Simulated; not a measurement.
# LaTiO3 (Pnma): local probes and further properties

Aim: for LaTiO3 (Pnma) in the cell below, make these runs: field gradients and densities at the nuclei; the cell as listed in the source, atoms relaxed.

Method: DFT PBE+U (U_eff = 3 eV on Ti 3d), scalar-relativistic, plane waves, PAW.

### Step 1. Starting point

It takes space group Pnma (No. 62, orthorhombic). Conventional cell: a = 5.742 Å, b = 7.960 Å, c = 5.661 Å, α = 90.00°, β = 90.00°, γ = 90.00°. La (site symmetry m) has 8 O at 2.41 to 2.78 Å as nearest neighbours. Ti (site symmetry -1) has 6 O at 2.05 to 2.12 Å as nearest neighbours. O (site symmetry 1) has 2 Ti at 2.05 to 2.12 Å and 3 La at 2.45 to 2.78 Å as nearest neighbours. O (site symmetry m) has 2 Ti at 2.06 Å and 2 La at 2.41 to 2.52 Å as nearest neighbours.

Coordinates:

```cif
data_structure
_symmetry_space_group_name_H-M 'Pnma'
_symmetry_Int_Tables_number 62
_cell_length_a 5.7419
_cell_length_b 7.9602
_cell_length_c 5.6614
_cell_angle_alpha 90.000
_cell_angle_beta 90.000
_cell_angle_gamma 90.000
_cell_volume 258.76
loop_
_atom_site_label
_atom_site_type_symbol
_atom_site_symmetry_multiplicity
_atom_site_Wyckoff_symbol
_atom_site_fract_x
_atom_site_fract_y
_atom_site_fract_z
_atom_site_occupancy
La1 La 4 c 0.94271 0.75000 0.01143 1
Ti1 Ti 4 b 0.00000 0.50000 0.50000 1
O1 O 8 d 0.69882 0.54642 0.29362 1
O2 O 4 c 0.51564 0.75000 0.90756 1
```

This cell comes from an earlier session at PBE+U (U_eff = 3 eV on Ti 3d): 12.938 Å³/atom at 0.01 GPa, on a 4×2×4 mesh. The large moments point both ways and cancel.

### Step 2. Field gradients and densities at the nuclei

The input, input.yaml:

```yaml
crystal:
  lattice:
    - [5.7419071567, 0.0, 0.0]
    - [0.0, 7.960159099, -1.038e-07]
    - [0.0, -7.37e-08, 5.6614192376]
  atoms:
    - { symbol: La, position: [0.9427115673, 0.2499999849, 0.0114319083] }
    - { symbol: La, position: [0.0572884327, 0.7500000151, 0.9885680917] }
    - { symbol: La, position: [0.5572884327, 0.7499999849, 0.5114319083] }
    - { symbol: La, position: [0.4427115673, 0.2500000151, 0.4885680917] }
    - { symbol: Ti, position: [0.0, 0.0, 0.5], spin: 0.72 }
    - { symbol: Ti, position: [0.0, 0.5, 0.5], spin: -0.72 }
    - { symbol: Ti, position: [0.5, 0.0, 0.0], spin: -0.72 }
    - { symbol: Ti, position: [0.5, 0.5, 0.0], spin: 0.72 }
    - { symbol: O, position: [0.6988218169, 0.0464160335, 0.2936230936] }
    - { symbol: O, position: [0.3011781388, 0.5464160405, 0.7063768615] }
    - { symbol: O, position: [0.8011781388, 0.9535839595, 0.7936231385] }
    - { symbol: O, position: [0.1988218169, 0.4535839665, 0.2063769064] }
    - { symbol: O, position: [0.3011781831, 0.9535839665, 0.7063769064] }
    - { symbol: O, position: [0.6988218612, 0.4535839595, 0.2936231385] }
    - { symbol: O, position: [0.1988218612, 0.0464160405, 0.2063768615] }
    - { symbol: O, position: [0.8011781831, 0.5464160335, 0.7936230936] }
    - { symbol: O, position: [0.515638758, 0.2500000405, 0.9075632473] }
    - { symbol: O, position: [0.484361242, 0.7499999595, 0.0924367527] }
    - { symbol: O, position: [0.984361242, 0.7500000405, 0.4075632473] }
    - { symbol: O, position: [0.015638758, 0.2499999595, 0.5924367527] }
basis:
  ecutwfc: 420
  ecutrho_ratio: 4
kpoints:
  mp_grid: { grid: [4, 2, 4] }
hamiltonian:
  xc: pbe
  hubbard: { sites: [{ species: Ti, l: d, u_eff: 3.0 }] }
scf:
  occupations: { method: gaussian, width: 0.05 }
  lower_state_search: "off"
output:
  forces: true
  stress: true
  eigenvalues: true
  populations: true
  hubbard: { sites: [{ species: La, l: f }, { species: Ti, l: d }] }
  efg:
    contact_densities: true
    quadrupole_moments_barn: { Ti: 0.247, La: 0.206, O: -0.02558 }
magnetization:
  spin_polarized: true
checkpoint:
  read: start.run
  write: ck
  compress: false
  write_wavefunctions: false
  write_every: 100000
```

It reads its starting density from start.run, saved by an earlier run on this cell.

Started as:

```console
dft run input.yaml --threads 8 --pin off --max-ram 22528MiB --backend cpu --events-out ev --progress --plain --runs-dir out
```

The program printed:

```text
Warning: RAYON_NUM_THREADS=8 ignored (pool sized by the plan → 8); use --threads N
La: projections on atomic orbitals take those of the free atom [Kr 4d10] 4f0 5s2 5p6 5d1 6s2, of charge +0.00 (hamiltonian.pseudopotentials.projection_atoms); the dataset's partial waves leave at most 1.9e-5 of an orbital's norm unspanned inside its sphere
Ti: projections on atomic orbitals take those of the free atom [Ne] 3s2 3p6 3d2 4s2, of charge +0.00 (hamiltonian.pseudopotentials.projection_atoms); the dataset's partial waves leave at most 4.1e-7 of an orbital's norm unspanned inside its sphere
O: projections on atomic orbitals take those of the free atom [He] 2s2 2p4, of charge +0.00 (hamiltonian.pseudopotentials.projection_atoms); the dataset's partial waves leave at most 1.9e-8 of an orbital's norm unspanned inside its sphere
La: output.efg is read without spin–orbit coupling, which moves field gradients at and beside such atoms by some per cent and up to a factor of two; PAW files take it under magnetization.noncollinear and magnetization.spin_orbit
Engine: dft, x86_64-unknown-linux-gnu
Pseudopotentials: kind: paw
Pseudopotential: La, paw, valence charge 11, recommended cutoff 420 eV (normal), La.paw
Pseudopotential: Ti, paw, valence charge 12, recommended cutoff 420 eV (normal), Ti.paw
Pseudopotential: O, paw, valence charge 6, recommended cutoff 420 eV (normal), O.paw
Functional definition: PBE
  parameter kappa = 0.804
  parameter beta = 0.06672455060314922
  exchange = pbe_x(kappa = kappa, mu = beta*pi^2/3)
  correlation = pbe_c(beta = beta)
Crystal: 20 atoms, lattice volume = 258.764 Å³
Basis set: ecut = 420 eV, 5063 PW (Γ), exchange–correlation on 80×108×80 points (8 copies of the dense FFT grid, shifted against one another)
Bands: 104, of which v1, the nominal top of the filled ones, is band 82 counted from 1 (81 counted from 0)
Symmetry: 4 space group operations
Space group: P21/c (ITA 14), of the structure as read, at distance tolerance 6.4e-5 Å
Magnetic group: BNS 62.447 (UNI 545), of the structure as read, at distance tolerance 6.4e-5 Å
k-points: 18 of 32
Non-local potential: La, projectors of the file, l = 0: 3, l = 1: 2, l = 2: 2, l = 3: 3
Non-local potential: Ti, projectors of the file, l = 0: 3, l = 1: 2, l = 2: 3, l = 3: 1
Non-local potential: O, projectors of the file, l = 0: 2, l = 1: 2, l = 2: 1
PAW form: soft (Blöchl's): semilocal exchange-correlation on the pseudo side does not see the compensation charge
PAW one-centre angular grid: La, 590 points (default); XC on 64 Gauss nodes
PAW one-centre angular grid: Ti, 590 points (default); XC on 64 Gauss nodes
PAW one-centre angular grid: O, 110 points (default); XC on 64 Gauss nodes
Initial density: read from a saved state, or passed on in memory by an earlier SCF of this step, an earlier step, the calling program or the single point that the run made first
Stability of the state it starts from, as read at its close in the collinear treatment: not read negative (Ritz values of 1 − χ₀K, real part plus size of imaginary part, from 0.10 to 0.29, by its mixing steps under the symmetry group of the SCF that read it); its run was given moments
Starting moments: Σ|m| = 2.88 μB on 4 of 20 sites; this step starts from the density that it was given
Initial wavefunctions: pseudopotential atomic-orbital guess
Functional: x = pbe(κ = 0.804, μ = 0.2195149727645171), c = pbe(β = 0.06672455060314922)
iter 1 solved again at ethr=1.25e-8 eV; its pass at ethr=3.10e-3 eV (dr2=2.05e-5 eV) is discarded
SCF iter   1: F=—  HF=-41834.174550 eV  |F-HF|=—  |Δ(HF+E_count)|=         —  Δρ=1.01e-7 (↑9.49e-8 ↓1.01e-7)  dr2=5.04e-11  dr2_m=9.25e-12  M=0.000 μB ∫|m|=3.919 μB  β_m=0.30  ethr=1.25e-8  ⟨swp⟩=7.0  Hψ=29368  notcnv=0
eigensolver tolerance schedule: the retry pair's looser diagonalisation over-reported the residual by 407353.21 of it (diagonalisation noise at an unbounded share of the residual, at the tolerance the schedule requests for it); recorded, not acted on — ethr = c·dr2/N_el stays at c = 1.0e-1
[... 101 lines left out ...]
Occupation matrices written to <dir>
--- Löwdin populations: 20 sites ---
  site symbol       q [e]    m [muB]
     0     La     10.1473    -0.0000
     1     La     10.1473    -0.0000
     2     La     10.1473    -0.0000
     3     La     10.1473    -0.0000
     4     Ti     10.6575     0.8912
     5     Ti     10.6575    -0.8912
     6     Ti     10.6575    -0.8912
     7     Ti     10.6575     0.8912
     8      O      6.6937     0.0046
     9      O      6.6937    -0.0046
    10      O      6.6937    -0.0046
    11      O      6.6937     0.0046
    12      O      6.6937     0.0046
    13      O      6.6937    -0.0046
    14      O      6.6937    -0.0046
    15      O      6.6937     0.0046
    16      O      6.6793    -0.0000
    17      O      6.6793    -0.0000
    18      O      6.6793    -0.0000
    19      O      6.6793    -0.0000
  spilling = 0.003134 (of n_electrons = 164.000000)
--- Occupation matrices: 8 shells (run DFT+U table (all-electron-ortho-atomic); ε = 2.84e-4) ---
  La0 f_4F: site group Cs (m)
  La0 f_4F up     Tr n = 0.1375  λ = 0.011 0.014 0.015 0.019 0.021 0.029 0.030  [z(x2-y2) 0.67 A'(0.98) | yz2 0.61 A''(0.98) | xz2 0.44 A'(0.52) | xz2 0.38 A''(0.56) | z3 0.46 A'(0.93) | xyz 0.60 A''(0.88) | z3 0.50 A'(1.00)]
  La0 f_4F dn     Tr n = 0.1375  λ = 0.011 0.014 0.015 0.019 0.021 0.029 0.030  [z(x2-y2) 0.67 A'(0.98) | yz2 0.61 A''(0.98) | xz2 0.44 A'(0.52) | xz2 0.38 A''(0.56) | z3 0.46 A'(0.93) | xyz 0.60 A''(0.88) | z3 0.50 A'(1.00)]
  La1 f_4F: site group Cs (m)
  La1 f_4F up     Tr n = 0.1375  λ = 0.011 0.014 0.015 0.019 0.021 0.029 0.030  [z(x2-y2) 0.67 A'(0.98) | yz2 0.61 A''(0.98) | xz2 0.44 A'(0.52) | xz2 0.38 A''(0.56) | z3 0.46 A'(0.93) | xyz 0.60 A''(0.88) | z3 0.50 A'(1.00)]
  La1 f_4F dn     Tr n = 0.1375  λ = 0.011 0.014 0.015 0.019 0.021 0.029 0.030  [z(x2-y2) 0.67 A'(0.98) | yz2 0.61 A''(0.98) | xz2 0.44 A'(0.52) | xz2 0.38 A''(0.56) | z3 0.46 A'(0.93) | xyz 0.60 A''(0.88) | z3 0.50 A'(1.00)]
  La2 f_4F: site group Cs (m)
  La2 f_4F up     Tr n = 0.1375  λ = 0.011 0.014 0.015 0.019 0.021 0.029 0.030  [z(x2-y2) 0.67 A'(0.98) | yz2 0.61 A''(0.98) | xz2 0.44 A'(0.52) | xz2 0.38 A''(0.56) | z3 0.46 A'(0.93) | xyz 0.60 A''(0.88) | z3 0.50 A'(1.00)]
  La2 f_4F dn     Tr n = 0.1375  λ = 0.011 0.014 0.015 0.019 0.021 0.029 0.030  [z(x2-y2) 0.67 A'(0.98) | yz2 0.61 A''(0.98) | xz2 0.44 A'(0.52) | xz2 0.38 A''(0.56) | z3 0.46 A'(0.93) | xyz 0.60 A''(0.88) | z3 0.50 A'(1.00)]
  La3 f_4F: site group Cs (m)
  La3 f_4F up     Tr n = 0.1375  λ = 0.011 0.014 0.015 0.019 0.021 0.029 0.030  [z(x2-y2) 0.67 A'(0.98) | yz2 0.61 A''(0.98) | xz2 0.44 A'(0.52) | xz2 0.38 A''(0.56) | z3 0.46 A'(0.93) | xyz 0.60 A''(0.88) | z3 0.50 A'(1.00)]
  La3 f_4F dn     Tr n = 0.1375  λ = 0.011 0.014 0.015 0.019 0.021 0.029 0.030  [z(x2-y2) 0.67 A'(0.98) | yz2 0.61 A''(0.98) | xz2 0.44 A'(0.52) | xz2 0.38 A''(0.56) | z3 0.46 A'(0.93) | xyz 0.60 A''(0.88) | z3 0.50 A'(1.00)]
  Ti4 d_3D: site group Ci (-1)
  Ti4 d_3D up     Tr n = 1.5982  λ = 0.100 0.113 0.212 0.237 0.935  [z2 0.45 (T2g 0.99) Ag(1.00) | yz 0.70 (T2g 0.99) Ag(1.00) | xz 0.51 (Eg 0.99) Ag(1.00) | xz 0.34 (Eg 1.00) Ag(1.00) | xy 0.54 (T2g 1.00) Ag(1.00)]
  Ti4 d_3D dn     Tr n = 0.7123  λ = 0.083 0.097 0.113 0.200 0.219  [xy 0.44 (T2g 1.00) Ag(1.00) | z2 0.43 (T2g 0.99) Ag(1.00) | yz 0.53 (T2g 0.99) Ag(1.00) | xz 0.55 (Eg 0.99) Ag(1.00) | xz 0.31 (Eg 1.00) Ag(1.00)]
  Ti5 d_3D: site group Ci (-1)
  Ti5 d_3D up     Tr n = 0.7123  λ = 0.083 0.097 0.113 0.200 0.219  [xy 0.44 (T2g 1.00) Ag(1.00) | z2 0.43 (T2g 0.99) Ag(1.00) | yz 0.53 (T2g 0.99) Ag(1.00) | xz 0.55 (Eg 0.99) Ag(1.00) | xz 0.31 (Eg 1.00) Ag(1.00)]
  Ti5 d_3D dn     Tr n = 1.5982  λ = 0.100 0.113 0.212 0.237 0.935  [z2 0.45 (T2g 0.99) Ag(1.00) | yz 0.70 (T2g 0.99) Ag(1.00) | xz 0.51 (Eg 0.99) Ag(1.00) | xz 0.34 (Eg 1.00) Ag(1.00) | xy 0.54 (T2g 1.00) Ag(1.00)]
  Ti6 d_3D: site group Ci (-1)
  Ti6 d_3D up     Tr n = 0.7123  λ = 0.083 0.097 0.113 0.200 0.219  [xy 0.44 (T2g 1.00) Ag(1.00) | z2 0.43 (T2g 0.99) Ag(1.00) | yz 0.53 (T2g 0.99) Ag(1.00) | xz 0.55 (Eg 0.99) Ag(1.00) | xz 0.31 (Eg 1.00) Ag(1.00)]
  Ti6 d_3D dn     Tr n = 1.5982  λ = 0.100 0.113 0.212 0.237 0.935  [z2 0.45 (T2g 0.99) Ag(1.00) | yz 0.70 (T2g 0.99) Ag(1.00) | xz 0.51 (Eg 0.99) Ag(1.00) | xz 0.34 (Eg 1.00) Ag(1.00) | xy 0.54 (T2g 1.00) Ag(1.00)]
  Ti7 d_3D: site group Ci (-1)
  Ti7 d_3D up     Tr n = 1.5982  λ = 0.100 0.113 0.212 0.237 0.935  [z2 0.45 (T2g 0.99) Ag(1.00) | yz 0.70 (T2g 0.99) Ag(1.00) | xz 0.51 (Eg 0.99) Ag(1.00) | xz 0.34 (Eg 1.00) Ag(1.00) | xy 0.54 (T2g 1.00) Ag(1.00)]
  Ti7 d_3D dn     Tr n = 0.7123  λ = 0.083 0.097 0.113 0.200 0.219  [xy 0.44 (T2g 1.00) Ag(1.00) | z2 0.43 (T2g 0.99) Ag(1.00) | yz 0.53 (T2g 0.99) Ag(1.00) | xz 0.55 (Eg 0.99) Ag(1.00) | xz 0.31 (Eg 1.00) Ag(1.00)]
  Tr n, λ and their labels are of the run-group-symmetrised matrices; stabiliser: 8 of 16 elements of G0×{1,Θ} (closed), max defect 5.9e-6 at τ = 6.0e-5
```

Wall time 24 s (8 threads of AMD EPYC 7R43 (Zen 3), shared host); peak memory 2.2 GiB.

In short: volume 12.938 Å³/atom, pressure 0.01 GPa, gap on the mesh 1.77 eV, moments in the atoms' spheres Ti 0.66, -0.66 μB.

| site | Vzz (10²¹ V/m²) | η | isotope | CQ (MHz) |
| --- | --- | --- | --- | --- |
| La1 | -10.361 | 0.44 | 139La | -51.61 |
| La2 | -10.361 | 0.44 | 139La | -51.61 |
| La3 | -10.361 | 0.44 | 139La | -51.61 |
| La4 | -10.361 | 0.44 | 139La | -51.61 |
| Ti5 | -6.687 | 0.92 | 49Ti | -39.94 |
| Ti6 | -6.687 | 0.92 | 49Ti | -39.94 |
| Ti7 | -6.687 | 0.92 | 49Ti | -39.94 |
| Ti8 | -6.687 | 0.92 | 49Ti | -39.94 |
| O9 | 1.690 | 0.88 | 17O | -1.05 |
| O10 | 1.690 | 0.88 | 17O | -1.05 |
| O11 | 1.690 | 0.88 | 17O | -1.05 |
| O12 | 1.690 | 0.88 | 17O | -1.05 |
| O13 | 1.690 | 0.88 | 17O | -1.05 |
| O14 | 1.690 | 0.88 | 17O | -1.05 |
| O15 | 1.690 | 0.88 | 17O | -1.05 |
| O16 | 1.690 | 0.88 | 17O | -1.05 |
| O17 | 1.486 | 0.95 | 17O | -0.92 |
| O18 | 1.486 | 0.95 | 17O | -0.92 |
| O19 | 1.486 | 0.95 | 17O | -0.92 |
| O20 | 1.486 | 0.95 | 17O | -0.92 |

(Part 1 of 2 ends here.)
